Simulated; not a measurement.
# C₂H₅BN₂: reading failed and doubtful runs

Aim: try 3 inputs for C₂H₅BN₂ as typed, read how each ends, and find what has to change.

The runs use an electronic-structure code, Gaussian basis; the settings change from run to run.

## (1) The relaxed structure

The structure was relaxed beforehand with PBE0-D4 in a triple-zeta def2 set.

SMILES `NCB1C=N1`, 10 atoms, charge 0, spin multiplicity 1.

Atoms are counted from 1 here; the program's logs count them from 0.

Bond lengths: N1–C2 1.466 Å, N1–H6 1.013 Å, N1–H7 1.013 Å, C2–B3 1.553 Å, C2–H8 1.097 Å, C2–H9 1.097 Å, B3–C4 1.447 Å, B3–N5 1.437 Å, C4–N5 1.300 Å, C4–H10 1.087 Å. Angles: C2–N1–H6 109.8°, C2–N1–H7 109.8°, H6–N1–H7 105.6°, N1–C2–B3 117.7°, N1–C2–H8 108.7°, N1–C2–H9 108.7°, B3–C2–H8 108.7°, B3–C2–H9 108.8°, H8–C2–H9 103.3°, C2–B3–C4 162.8°, C2–B3–N5 143.6°, C4–B3–N5 53.6°, B3–C4–N5 62.8°, B3–C4–H10 167.2°, N5–C4–H10 130.0°, B3–N5–C4 63.6°.

Coordinates:

```xyz
10
C2H5BN2
N    -1.66538   -0.09045    0.77992
C    -0.25661   -0.49507    0.76728
B     0.64850    0.07200   -0.36033
C     1.78815    0.36328   -1.20267
N     0.65585    0.91551   -1.52419
H    -1.73193    0.91821    0.84664
H    -2.10037   -0.33426   -0.10194
H    -0.20603   -1.59090    0.74042
H     0.18907   -0.24616    1.73833
H     2.76174    0.43675   -1.68045
```

## (2) Try 1

in.yaml

```yaml
crystal:
  periodic: [false, false, false]
  atoms:
    - {symbol: N, position_ang: [-1.665375, -0.090455, 0.779920]}
    - {symbol: C, position_ang: [-0.256608, -0.495067, 0.767282]}
    - {symbol: B, position_ang: [0.648501, 0.071996, -0.360334]}
    - {symbol: C, position_ang: [1.788152, 0.363282, -1.202665]}
    - {symbol: N, position_ang: [0.655852, 0.915513, -1.524194]}
    - {symbol: H, position_ang: [-1.731926, 0.918208, 0.846645]}
    - {symbol: H, position_ang: [-2.100373, -0.334264, -0.101944]}
    - {symbol: H, position_ang: [0.189070, -0.246160, 1.738328]}
    - {symbol: H, position_ang: [0.189070, -0.246160, 1.738328]}
    - {symbol: H, position_ang: [2.761738, 0.436754, -1.680454]}
basis:
  gaussian: {orbitals: ANO-RCC-VTZP, final_grid: {core_spheres: 20, valence_spheres: 16, degree: 47}}
hamiltonian: {xc: {name: PBE-QIDH}}
scf: {lower_state_search: light}
output: {forces: true}
```

Launch:

```bash
> dft run in.yaml --threads 2 --pin off --events-out ev --progress --plain --max-ram 4352MiB
```

The log of the run:

```text
Error: two nuclei lie on one point
```

It took 0.1 s on 2 threads of Intel Xeon at 2.50GHz, shared host.

What is wrong: Refused before any calculation. One atom was put on top of another. The shortest distance is 0.00 Å (H8–H9), against 1.01 Å in the relaxed molecule. Fix: restore the atom's position.

## (3) Try 2

in.yaml

```yaml
crystal:
  periodic: [false, false, false]
  atoms:
    - {symbol: N, position_ang: [-1.759176, -0.059241, 0.619595]}
    - {symbol: C, position_ang: [-0.081596, -0.623165, 0.870617]}
    - {symbol: B, position_ang: [0.657274, 0.031495, -0.493164]}
    - {symbol: C, position_ang: [1.809010, 0.601851, -1.085819]}
    - {symbol: N, position_ang: [0.749310, 0.944648, -1.759792]}
    - {symbol: H, position_ang: [-1.823649, 0.949705, 0.466347]}
    - {symbol: H, position_ang: [-2.110771, -0.552690, -0.189694]}
    - {symbol: H, position_ang: [-0.385907, -1.755049, 0.522525]}
    - {symbol: H, position_ang: [0.082762, -0.132734, 1.663007]}
    - {symbol: H, position_ang: [2.819950, 0.208985, -1.533134]}
basis:
  gaussian: {orbitals: def2-TZVPP}
total_charge: 4
hamiltonian: {xc: {name: B97}}
output: {forces: true}
```

Same command.

The log of the run:

```text
Functional definition: B97
  name "B97"
  cite "Becke, J. Chem. Phys. 107, 8554 (1997) doi:10.1063/1.475007"
  parameter cx = 0.1943
  parameter cx0 = 0.8094
  parameter cx1 = 0.5073
  parameter cx2 = 0.7481
  parameter css0 = 0.1737
  parameter css1 = 2.3487
  parameter css2 = -2.4868
  parameter cos0 = 0.9454
  parameter cos1 = 0.7471
  parameter cos2 = -4.5961
  exchange = spin_sum(e_x_unif_s*poly(b97_u_x, cx0, cx1, cx2)) + cx*exact_x
  correlation = spin_sum(e_c_pw_same_spin*poly(b97_u_same, css0, css1, css2))
      + integral(e_c_pw_opposite_spin*poly(b97_u_opposite, cos0, cos1, cos2))
1134 factors; their error is unknown
mean field evaluation 1: about -5712.9709 eV, gradient 9.1e1 eV
mean field evaluation 2: about -5697.5954 eV, gradient 1.1e2 eV
mean field evaluation 4: about -5729.3741 eV, gradient 2.2e1 eV
mean field evaluation 8: about -5730.6081 eV, gradient 3.1e-1 eV
mean field evaluation 16: about -5730.5988 eV, gradient 2.5e-3 eV
mean field -5730.59876656 eV, -210.5956203315 hartree, gradient 8.1e-5 eV, S^2 0.000000; 0 other end points of the search recorded, 0 dependent functions left out
the calculation of the forces begins
reference -5730.59878668 eV, -210.5956210713 hartree; 16, 16 occupied and 209, 209 virtual orbitals, 1134 factors
Total energy: -5730.59878668 eV, -210.5956210713 hartree
Atom 0 at    -1.759176    -0.059241     0.619595 Å, force     6.720386    -0.284511    -2.517641 eV/Å
Atom 1 at    -0.081596    -0.623165     0.870617 Å, force    -7.265468    -4.875496    -7.380972 eV/Å
Atom 2 at     0.657274     0.031495    -0.493164 Å, force    -6.258220    -3.114152     3.954282 eV/Å
Atom 3 at     1.809010     0.601851    -1.085819 Å, force     0.874545     5.103158    -8.990804 eV/Å
Atom 4 at     0.749310     0.944648    -1.759792 Å, force     5.001646    -1.120051     3.800870 eV/Å
Atom 5 at    -1.823649     0.949705     0.466347 Å, force    -2.187096     2.453030     2.199466 eV/Å
Atom 6 at    -2.110771    -0.552690    -0.189694 Å, force    -2.967967    -1.948671    -0.626298 eV/Å
Atom 7 at    -0.385907    -1.755049     0.522525 Å, force     1.714351     0.520536     1.393859 eV/Å
Atom 8 at     0.082762    -0.132734     1.663007 Å, force     2.663019     3.709031     7.522663 eV/Å
Atom 9 at     2.819950     0.208985    -1.533134 Å, force     1.704804    -0.442876     0.644575 eV/Å
Dipole moment:    -0.076383    -0.353509     0.070601 e Å
```

It took 17 s on 2 threads of Intel Xeon at 2.50GHz, shared host; peak memory 0.53 GiB.

Diagnosis: The run converged, but a converged run isn't a right one. The charge is far from anything that the molecule holds. Its coordinates are also moved off the relaxed structure. It asks for charge +4; the species has 0. Its energy belongs to another ion. To mend it, type the charge that the molecule really has.

## (4) Try 3

in.yaml

```yaml
crystal:
  periodic: [true, true, true]
  atoms:
    - {symbol: N, position_ang: [-1.665375, -0.090455, 0.779920]}
    - {symbol: C, position_ang: [-0.256608, -0.495067, 0.767282]}
    - {symbol: B, position_ang: [0.648501, 0.071996, -0.360334]}
    - {symbol: C, position_ang: [1.788152, 0.363282, -1.202665]}
    - {symbol: N, position_ang: [0.655852, 0.915513, -1.524194]}
    - {symbol: H, position_ang: [-1.731926, 0.918208, 0.846645]}
    - {symbol: H, position_ang: [-2.100373, -0.334264, -0.101944]}
    - {symbol: H, position_ang: [-0.206031, -1.590904, 0.740418]}
    - {symbol: H, position_ang: [0.189070, -0.246160, 1.738328]}
    - {symbol: H, position_ang: [2.761738, 0.436754, -1.680454]}
basis:
  gaussian: {orbitals: def2-TZVPD}
hamiltonian: {xc: {name: rPW86-PBE}, dispersion: d3bj}
output: {forces: true}
```

Same command.

The log of the run:

```text
Error: YAML parse error: error: line 2 column 3: crystal: missing field `lattice` (a structure is typed as `lattice` and `atoms`, a molecule's as `atoms` in Å alone, or read from a run's directory, `checkpoint`)
 --> <input>:2:3
  |
1 | crystal:
2 |   periodic: [true, true, true]
  |   ^ crystal: missing field `lattice` (a structure is typed as `lattice` and `atoms`, a molecule's as `atoms` in Å alone, or read from a run's directory, `checkpoint`)
3 |   atoms:
4 |     - {symbol: N, position_ang: [-1.665375, -0.090455, 0.779920]}
  |
```

Wall time 0.05 s (2 threads of Intel Xeon at 2.50GHz, shared host).

What is wrong: The program refused the input. The molecule is marked periodic without a cell. Cure: set periodic to false, or give a lattice.

## (5) Summary

| try | level | ended | cause | time |
| --- | --- | --- | --- | --- |
| 1 | PBE-QIDH/ANO-RCC-VTZP | refused | one atom was put on top of another | 0.1 s |
| 2 | B97/def2-TZVPP | converged | the charge is far from anything that the molecule holds | 17 s |
| 3 | rPW86-PBE/def2-TZVPD | refused | the molecule is marked periodic without a cell | 0.05 s |

2 refused, 1 converged. A refusal costs next to no computing time. The dangerous case is the input that converges on a wrong geometry, charge, spin, basis or grid: often only a look at the input shows it.
